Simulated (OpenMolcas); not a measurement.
**Ni³⁺ among point charges: CASSCF and CASPT2 levels and susceptibility**

Aim: the splitting of the states of Ni³⁺ in the field of 6 point charges, its lowest levels with spin-orbit coupling and its magnetic susceptibility.

Method: state-averaged CASSCF and CASPT2, spin-orbit coupling by RASSI with atomic mean-field integrals. Code: OpenMolcas 26.06.

## Step 1: What is computed

```
Species                           : Ni³⁺ (nickel, Z = 28, 25 electrons)
Basis                             : ANO-RCC-VDZP [5s4p2d1f], 34 functions
Scalar Hamiltonian                : DKH2, point nucleus
Inactive shells                   : 1s 2s 2p 3s 3p
Active space                      : 7 electrons in 5 orbitals (3d)
Some configurations of this space : 3d7
Orbitals                          : optimised for each spin and parity, averaged over all roots
```

Outer shells as boxes (Hund's rule):

3d7
```
3d [↑↓][↑↓][↑ ][↑ ][↑ ]
```

The ion sits among 6 point charges of -2 e arranged as a trigonal antiprism (D3d), 1.8 Å from the ion, with a polar angle of 63.5° against the regular 54.74°.

Each step is its own input file, run in one work folder so that later steps find the files of earlier ones. Labels, J, g values, rates, χT and fits are worked out afterwards by a script from the matrices that RASSI stores. The input lists half of the charges; inversion (Group=XYZ) makes the rest.

## Step 2: Basis and integrals

Contents of a.inp:

```
&GATEWAY
Coord
1

Ni 0.0 0.0 0.0
Basis=ANO-RCC-VDZP
Group=XYZ
NoMove
AngMom=0.0 0.0 0.0
AMFI
XField
3 Angstrom 0
0.000000 1.610788 0.803344 -2.000000
1.394983 -0.805394 0.803344 -2.000000
1.394983 0.805394 -0.803344 -2.000000
&SEWARD
```

Launch:

```bash
$ OMP_NUM_THREADS=1 MOLCAS_MEM=1689 MOLCAS_PROJECT=a pymolcas a.inp > a.log
```

The log of the run:

```text
Basis set label: NI.ANO-RCC...5S4P2D1F.

      Electronic valence basis set:
      ------------------
      Associated Effective Charge  28.000000 au
      Associated Actual Charge     28.000000 au
      Nuclear Model: Point charge

      Shell  nPrim  nBasis  Cartesian Spherical Contaminant
         s      21       5        X
         p      15       4        X
         d      10       2                 X
         f       6       1                 X
                  Relativistic Douglas-Kroll-Hess integrals:
                    - DKH order of Hamiltonian: 2
                    - DKH order of Properties : 0
                  Atomic mean-field integrals
```

## Step 3: CASSCF: quartets of even parity, 10 roots

Contents of a.inp:

```
&RASSCF
FileOrb=start.orb
Symmetry=1
Spin=4
nActEl=7 0 0
Inactive=3 6
Ras2=5 0
CIRoot=10 10 1
SDav=10
CIMx=300
Iter=120 100
PrWF=0.3
OrbListing=Nothing
MaxOrb=0
>>> COPY $Project.JobIph JOB001
```

start.orb holds the contracted functions of the basis, ordered by shell, or the orbitals of the step before.

The log of the run (excerpt; [...] marks lines left out):

```text
[...]
      Number of active orbitals                  5
[...]
      Spin quantum number                      1.5
[...]
      Active orbitals                            5   0
[...]
      Number of CSFs                            10
      Number of root(s) required                10
[...]
      Convergence after 13 iterations
[...]
      Natural orbitals and occupation numbers for root  1
      sym 1:   1.000000   1.084032   1.915968   1.915968   1.084032
      Natural orbitals and occupation numbers for root  2
      sym 1:   1.000000   1.915968   1.915968   1.084032   1.084032
      Natural orbitals and occupation numbers for root  3
      sym 1:   1.006435   1.993565   1.000000   1.993565   1.006435
::    RASSCF root number  1 Total energy:  -1527.56902290
::    RASSCF root number  2 Total energy:  -1527.56902289
::    RASSCF root number  3 Total energy:  -1527.56741429
[...]
::    RASSCF root number  7 Total energy:  -1527.52307751
::    RASSCF root number  8 Total energy:  -1527.46232342
::    RASSCF root number  9 Total energy:  -1527.46232342
::    RASSCF root number 10 Total energy:  -1527.41817773
```

## Step 4: CASSCF: doublets of even parity, 40 roots

Contents of a.inp:

```
&RASSCF
FileOrb=start.orb
Symmetry=1
Spin=2
nActEl=7 0 0
Inactive=3 6
Ras2=5 0
CIRoot=40 40 1
SDav=40
CIMx=300
Iter=120 100
PrWF=0.3
OrbListing=Nothing
MaxOrb=0
>>> COPY $Project.JobIph JOB002
```

The log of the run (excerpt; [...] marks lines left out):

```text
[...]
      Number of active orbitals                  5
[...]
      Spin quantum number                      0.5
[...]
      Active orbitals                            5   0
[...]
      Number of CSFs                            40
      Number of root(s) required                40
[...]
      Convergence after 10 iterations
[...]
      Natural orbitals and occupation numbers for root  1
      sym 1:   0.294355   1.939308   1.872496   1.865686   1.028156
      Natural orbitals and occupation numbers for root  2
      sym 1:   0.292705   1.930784   1.906719   1.837794   1.031998
      Natural orbitals and occupation numbers for root  3
      sym 1:   0.962283   1.724307   1.414440   1.617051   1.281918
::    RASSCF root number  1 Total energy:  -1527.47785480
::    RASSCF root number  2 Total energy:  -1527.47785478
::    RASSCF root number  3 Total energy:  -1527.46575797
[...]
::    RASSCF root number 27 Total energy:  -1527.39204803
::    RASSCF root number 28 Total energy:  -1527.39204803
::    RASSCF root number 29 Total energy:  -1527.33091706
::    RASSCF root number 30 Total energy:  -1527.32999263
```

## Step 5: RASSI: spin-orbit coupling between the states

Contents of a.inp:

```
&RASSI
NrOfJobIphs=2 10 40
1 2 3 4 5 6 7 8 9 10
1 2 3 4 5 6 7 8 9 10 11 12 13 14 15 16 17 18 19 20 21 22 23 24 25 26 27
28 29 30 31 32 33 34 35 36 37 38 39 40
IphNames
JOB001
JOB002
EJob
SpinOrbit
DIPRint=1.0
SOCoupling=1000.0
Subsets=2
Property=9
'ANGMOM' 1 'ANGMOM' 2 'ANGMOM' 3 'MLTPL  1' 1 'MLTPL  1' 2 'MLTPL  1' 3
'AMFI' 1 'AMFI' 2 'AMFI' 3
SOProperty=3
'ANGMOM' 1 'ANGMOM' 2 'ANGMOM' 3
```

The log of the run (excerpt; [...] marks lines left out):

```text
SPIN-FREE ENERGIES:
  (Shifted by EMIN (a.u.) =      -1527.5690229041)
 SF State       Relative EMIN(au)   Rel lowest level(eV)    D:o, cm**(-1)      L_eff
     1             0.0000000000        0.0000000000              0.0000         2.9
     2             0.0000000128        0.0000003486              0.0028         2.9
     3             0.0016086163        0.0437726802            353.0505         3.0
     4             0.0185719051        0.5053672824           4076.0620         3.0
     5             0.0185719240        0.5053677966           4076.0662         3.0
     6             0.0335773931        0.9136874127           7369.3860         3.0
     7             0.0459453988        1.2502379939          10083.8495         3.0
    11             0.0911681011        2.4808104125          20009.0854         4.1
    12             0.0911681195        2.4808109129          20009.0894         4.1
    13             0.1032649332        2.8099819835          22664.0332         4.0
[...]
Eigenvalues of complex Hamiltonian:
   -----------------------------------
  (Shifted by EMIN (a.u.) =      -1527.5690229041)
 SO State       Relative EMIN(au)   Rel lowest level(eV)    D:o, cm**(-1)     J-value
     1            -0.0040817503        0.0000000000              0.0000         3.9
     2            -0.0040817503        0.0000000000              0.0000         3.9
     3            -0.0027099375        0.0373289269            301.0781         3.8
     4            -0.0027099375        0.0373289269            301.0781         3.8
     5            -0.0013447184        0.0744784321            600.7091         3.1
     6            -0.0013447184        0.0744784321            600.7091         3.1
     7            -0.0003783358        0.1007750411            812.8055         3.0
     8            -0.0003783358        0.1007750411            812.8055         3.0
     9             0.0028552474        0.1887653246           1522.4950         2.4
    10             0.0028552474        0.1887653246           1522.4950         2.4
    11             0.0041498002        0.2239918994           1806.6165         2.1
[...]
```

These steps: 12 s of run time, 1 thread of Arm Neoverse V1, shared host.

Spin-free states, with their symmetry labels:

| state | degeneracy | E (cm-1) | free-ion L (%) |
| --- | --- | --- | --- |
| 4E | 2 | 0 | F (94) |
| 4A2 | 1 | 353 | F (99) |
| 4E | 2 | 4076 | F (99) |
| 4A1 | 1 | 7369 | F (100) |
| 4A2 | 1 | 10084 | F (97) |
| 2E | 2 | 20009 | G (54) |
| 2E | 2 | 22664 | G (84) |
| 2A2 | 1 | 22947 | G (86) |
| 2A1 | 1 | 23218 | G (85) |
| 4E | 2 | 23418 | P (93) |
| 2E | 2 | 24016 | G (76) |
| 2A1 | 1 | 26359 | G (99) |
| 2E | 2 | 26448 | H (51) |
| 2E | 2 | 28959 | H (50) |
| 2A2 | 1 | 29387 | P (74) |
| 2A1 | 1 | 31940 | D (54) |
| 2E | 2 | 32562 | H (55) |
| 4A2 | 1 | 33107 | P (96) |
| 2A2 | 1 | 33253 | H (80) |
| 2E | 2 | 33723 | H (43) |
| 2A1 | 1 | 35222 | H (53) |
| 2E | 2 | 36306 | H (75) |
| 2E | 2 | 37024 | D (50) |
| 2A2 | 1 | 37770 | H (77) |

With spin-orbit coupling:

```csv
E (cm-1),Degeneracy,Label,2S+1,g
0.0,2,E1/2,4,1.73 5.87 5.87
301.1,2,E3/2,4,0.00 0.00 3.44
600.7,2,E1/2,4,0.21 3.60 3.60
812.8,2,E1/2,4,0.03 0.03 3.01
1522,2,E3/2,4,0.00 0.00 5.01
1807,2,E1/2,4,1.82 1.85 1.85
4687,2,E1/2,4,0.25 0.25 6.44
4866,2,E1/2,4,0.23 0.23 3.52
5124,2,E3/2,4,0.00 0.00 1.09
5407,2,E1/2,4,0.03 0.03 3.49
7933,2,E3/2,4,0.00 0.00 8.40
8260,2,E1/2,4,2.98 3.56 3.56
11062,2,E1/2,4,0.80 3.44 3.44
11289,2,E3/2,4,0.00 0.00 2.94
20515,2,E3/2,2,0.00 0.00 2.45
20905,2,E1/2,2,0.01 0.01 6.29
23234,2,E3/2,2,0.00 0.00 5.44
23353,2,E1/2,2,0.16 0.16 5.56
23866,2,E1/2,4,0.02 0.02 7.76
23980,2,E1/2,2,1.19 1.30 1.30
24042,2,E3/2,4,0.00 0.00 3.80
24156,2,E1/2,4,0.17 0.53 0.53
24263,2,E1/2,2,1.41 1.69 1.69
24536,2,E1/2,4,1.99 1.99 3.41
```

The table of states holds 24 of 33 computed; the rest, higher up, is left out. Principal g values are given for doublets only; a zero marks a field direction without first-order Zeeman splitting.

Powder χT (cm³ K/mol): 2.27 at 2 K, 2.30 at 5 K, 2.36 at 10 K, 2.46 at 20 K, 2.77 at 50 K, 3.25 at 100 K, 3.60 at 150 K, 3.82 at 200 K, 3.95 at 250 K, 4.03 at 300 K.

Orbitals of the lowest block (energies include the constant potential of the surroundings):

| shell | space | energy (hartree) | mean occupation | ⟨r²⟩ (bohr²) |
| --- | --- | --- | --- | --- |
| 1s | inactive | -306.6959 | 2.000 | 0.00389 |
| 2s | inactive | -36.5741 | 2.000 | 0.0700 |
| 2p | inactive | -31.0352 | 6.000 | 0.0567 |
| 3s | inactive | -2.9591 | 2.000 | 0.629 |
| 3p | inactive | -1.2504 | 6.000 | 0.701 |
| 3d | RAS2 |  | 7.000 | 1.10 |

## Step 6: CASPT2: IPEA 0.25, imaginary shift 0.1 (closed shells correlated: 3s 3p)

Contents of a.inp:

```
>>> COPY JOB001 $Project.JobIph
&CASPT2
Multistate=10 1 2 3 4 5 6 7 8 9 10
NoMult
Frozen=2 3
IPEA=0.25
Imaginary=0.1
MaxIter=60
WThr=0.0 0.3 0.05
PrWF=0.5
NoMix
>>> COPY JOB002 $Project.JobIph
&CASPT2
Multistate=40 1 2 3 4 5 6 7 8 9 10 11 12 13 14 15 16 17 18 19 20 21 22
23 24 25 26 27 28 29 30 31 32 33 34 35 36 37 38 39 40
NoMult
Frozen=2 3
IPEA=0.25
Imaginary=0.1
MaxIter=60
WThr=0.0 0.3 0.05
PrWF=0.5
NoMix
```

The log of the run:

```text
Orbital specifications:
      -----------------------

      Symmetry species                           1   2
                                                ag  au
      Frozen orbitals                            2   3
      Inactive orbitals                          1   3
      Active orbitals                            5   0
      Secondary orbitals                         7  13
      Deleted orbitals                           0   0
      Number of basis functions                 15  19
Type of calculation                        SS-CASPT2
      Fock operator                              state-specific
      IPEA shift                                 0.25
      Real shift                                 0.00
      Imaginary shift                            0.10
      The input orbitals will be transformed to quasi-canonical
Reference energy:       -1527.5690229041
      E2 (Non-variational):      -0.3749363424
      Shift correction:          -0.0000903276
      E2 (Variational):          -0.3750266699
      Total energy:           -1527.9440495740
      Residual norm:              0.0000002950
      Reference weight:           0.95027
      Contributions to the CASPT2 correlation energy
      Active & Virtual Only:         -0.1513921148
      One Inactive Excited:          -0.1659509350
      Two Inactive Excited:          -0.0575932926
Reference energy:       -1527.5690228913
      E2 (Non-variational):      -0.3750074985
      Shift correction:          -0.0000909035
      E2 (Variational):          -0.3750984019
      Total energy:           -1527.9441212932
      Residual norm:              0.0000006065
      Reference weight:           0.95022
      Contributions to the CASPT2 correlation energy
      Active & Virtual Only:         -0.1514623853
      One Inactive Excited:          -0.1659595287
      Two Inactive Excited:          -0.0575855845
::    CASPT2 Root  1     Total energy:  -1527.94404957
::    CASPT2 Root  2     Total energy:  -1527.94412129
::    CASPT2 Root  3     Total energy:  -1527.93914330
::    CASPT2 Root  4     Total energy:  -1527.92160977
::    CASPT2 Root  5     Total energy:  -1527.92154603
::    CASPT2 Root  6     Total energy:  -1527.90749477
::    CASPT2 Root  7     Total energy:  -1527.89019192
::    CASPT2 Root  8     Total energy:  -1527.84728440
::    CASPT2 Root  9     Total energy:  -1527.84718278
::    CASPT2 Root 10     Total energy:  -1527.79699069
Orbital specifications:
      -----------------------

      Symmetry species                           1   2
                                                ag  au
      Frozen orbitals                            2   3
      Inactive orbitals                          1   3
      Active orbitals                            5   0
      Secondary orbitals                         7  13
      Deleted orbitals                           0   0
      Number of basis functions                 15  19
Type of calculation                        SS-CASPT2
      Fock operator                              state-specific
      IPEA shift                                 0.25
      Real shift                                 0.00
      Imaginary shift                            0.10
      The input orbitals will be transformed to quasi-canonical
Reference energy:       -1527.4778548030
      E2 (Non-variational):      -0.3798705066
      Shift correction:          -0.0000884845
      E2 (Variational):          -0.3799589911
      Total energy:           -1527.8578137941
      Residual norm:              0.0000007434
      Reference weight:           0.95034
      Contributions to the CASPT2 correlation energy
      Active & Virtual Only:         -0.1530078986
      One Inactive Excited:          -0.1686561086
      Two Inactive Excited:          -0.0582064994
Reference energy:       -1527.4778547846
      E2 (Non-variational):      -0.3797641021
      Shift correction:          -0.0000886813
      E2 (Variational):          -0.3798527834
      Total energy:           -1527.8577075680
      Residual norm:              0.0000006531
      Reference weight:           0.95037
      Contributions to the CASPT2 correlation energy
      Active & Virtual Only:         -0.1529976618
      One Inactive Excited:          -0.1685577740
      Two Inactive Excited:          -0.0582086663
::    CASPT2 Root  1     Total energy:  -1527.85781379
::    CASPT2 Root  2     Total energy:  -1527.85770757
::    CASPT2 Root  3     Total energy:  -1527.84811990
::    CASPT2 Root  4     Total energy:  -1527.84808392
::    CASPT2 Root  5     Total energy:  -1527.84742943
::    CASPT2 Root  6     Total energy:  -1527.84685717
::    CASPT2 Root  7     Total energy:  -1527.84195768
::    CASPT2 Root  8     Total energy:  -1527.84190500
::    CASPT2 Root  9     Total energy:  -1527.82997813
::    CASPT2 Root 10     Total energy:  -1527.83262499
::    CASPT2 Root 11     Total energy:  -1527.83250040
::    CASPT2 Root 12     Total energy:  -1527.81948979
::    CASPT2 Root 13     Total energy:  -1527.81946939
::    CASPT2 Root 14     Total energy:  -1527.82916516
::    CASPT2 Root 15     Total energy:  -1527.80956500
::    CASPT2 Root 16     Total energy:  -1527.80331778
::    CASPT2 Root 17     Total energy:  -1527.80335839
::    CASPT2 Root 18     Total energy:  -1527.80066367
::    CASPT2 Root 19     Total energy:  -1527.79925263
::    CASPT2 Root 20     Total energy:  -1527.79939326
::    CASPT2 Root 21     Total energy:  -1527.79089749
::    CASPT2 Root 22     Total energy:  -1527.78154303
::    CASPT2 Root 23     Total energy:  -1527.78153228
::    CASPT2 Root 24     Total energy:  -1527.78372495
::    CASPT2 Root 25     Total energy:  -1527.78375124
::    CASPT2 Root 26     Total energy:  -1527.77236668
::    CASPT2 Root 27     Total energy:  -1527.77550478
::    CASPT2 Root 28     Total energy:  -1527.77554272
::    CASPT2 Root 29     Total energy:  -1527.72512092
::    CASPT2 Root 30     Total energy:  -1527.72367681
```

This run: 3.4 s of run time, 1 thread of Arm Neoverse V1, shared host.

SS-CASPT2: lowest energy less the reference's lowest, -0.3751 hartree; reference weights 0.944 to 0.952.

States without spin-orbit coupling:

| state | degeneracy | E (cm-1) | free-ion L (%) |
| --- | --- | --- | --- |
| 4E | 2 | 0 | F (94) |
| 4A2 | 1 | 1085 | F (99) |
| 4E | 2 | 4940 | F (99) |
| 4A1 | 1 | 8031 | F (100) |
| 4A2 | 1 | 11828 | F (97) |
| 2E | 2 | 18946 | G (54) |
| 2E | 2 | 21066 | G (84) |
| 2A2 | 1 | 21214 | G (86) |
| 4E | 2 | 21257 | P (93) |
| 2A1 | 1 | 21339 | G (85) |
| 2E | 2 | 22420 | G (76) |
| 2E | 2 | 24476 | H (51) |
| 2A1 | 1 | 25044 | G (99) |
| 2A2 | 1 | 25222 | P (74) |
| 2E | 2 | 27348 | H (50) |
| 2A1 | 1 | 29524 | D (54) |
| 2E | 2 | 30890 | H (55) |
| 2A2 | 1 | 31477 | H (80) |
| 2E | 2 | 31772 | H (43) |
| 4A2 | 1 | 32284 | P (96) |
| 2A1 | 1 | 33621 | H (53) |
| 2E | 2 | 35192 | D (50) |
| 2E | 2 | 35675 | H (75) |
| 2E | 2 | 36995 | D (49) |

With spin-orbit coupling:

```tsv
E (cm-1)	Degeneracy	Label	2S+1	g
0	2	E1/2	4	1.58 5.50 5.50
270	2	E3/2	4	0.00 0.00 2.55
420	2	E1/2	4	1.04 3.60 3.60
630	2	E1/2	4	0.07 0.07 3.92
1880	2	E3/2	4	0.00 0.00 5.86
2120	2	E1/2	4	2.01 2.32 2.32
5320	2	E1/2	4	0.10 0.10 6.62
5500	2	E1/2	4	0.15 0.15 3.45
5750	2	E3/2	4	0.00 0.00 0.95
6020	2	E1/2	4	0.02 0.02 3.70
8450	2	E3/2	4	0.00 0.00 7.76
8720	2	E1/2	4	2.66 3.60 3.60
12560	2	E1/2	4	1.12 3.54 3.54
12720	2	E3/2	4	0.00 0.00 3.59
19190	2	E3/2	2	0.00 0.00 2.87
19590	2	E1/2	2	0.06 0.06 6.34
21400	2	E3/2	2	0.00 0.00 3.36
21420	2	E1/2	2	0.27 0.27 3.82
21500	2	E1/2	4	0.00 0.00 5.77
21740	2	E3/2	4	0.00 0.00 2.85
21770	2	E1/2	4	0.83 2.57 2.57
22030	2	E1/2	2	0.85 0.85 2.57
22080	2	E1/2	4	2.49 2.49 2.69
22380	2	E1/2	2	0.07 0.07 2.98
```

Powder χT (cm³ K/mol): 1.99 at 2 K, 2.02 at 5 K, 2.08 at 10 K, 2.19 at 20 K, 2.51 at 50 K, 3.00 at 100 K, 3.32 at 150 K, 3.50 at 200 K, 3.60 at 250 K, 3.64 at 300 K.

## Step 7: The methods side by side

A. CASSCF
B. SS-CASPT2, IPEA 0.25, imaginary shift 0.1 (closed shells correlated: 3s 3p)

| method | ground state | first state of that spin (cm-1) | first gap with spin-orbit (cm-1) | χT at 300 K |
| --- | --- | --- | --- | --- |
| A | 4E | 4A2 353 | 301.1 | 4.03 |
| B | 4E | 4A2 1085 | 270.9 | 3.64 |

## Step 8: Summary of results

| quantity | value |
| --- | --- |
| method | SS-CASPT2, IPEA 0.25, imaginary shift 0.1 (closed shells correlated: 3s 3p) |
| spin-free ground state | 4E, 2-fold in its orbital part |
| first state of the same spin within the active space | 4A2 at 1080 cm⁻¹ |
| lowest level | 2-fold E1/2, g = 1.58, 5.50, 5.50 |
| next level | 270.9 cm⁻¹ |
| χT at 300 K | 3.64 cm³ K/mol |
| effective moment at 300 K | 5.40 μB |

Cost by method:

| method | time of its own steps | time with the reference |
| --- | --- | --- |
| A. CASSCF | 12 s | 12 s |
| B. SS-CASPT2, IPEA 0.25, imaginary shift 0.1, +3s 3p | 3.4 s | 15 s |

Times are of one thread on a shared host.

The spin-free ground state (4E) comes to 94 % from free-ion F terms and keeps the highest spin of the shell. χT at 300 K is 3.64, against 1.88 cm³ K/mol for the spin alone, so orbital moment adds to it. An active space of the d shell alone favours high spin; real ions in strong fields can be low spin. CASPT2 does not keep the components of a term degenerate, and the means are used. The field of point charges can differ much from that of real complexes. With metal d orbitals alone active, the gaps between spin states are rough; where two lie within a few thousand cm-1, their order is open. This is an electrostatic model: the charges have no orbitals.
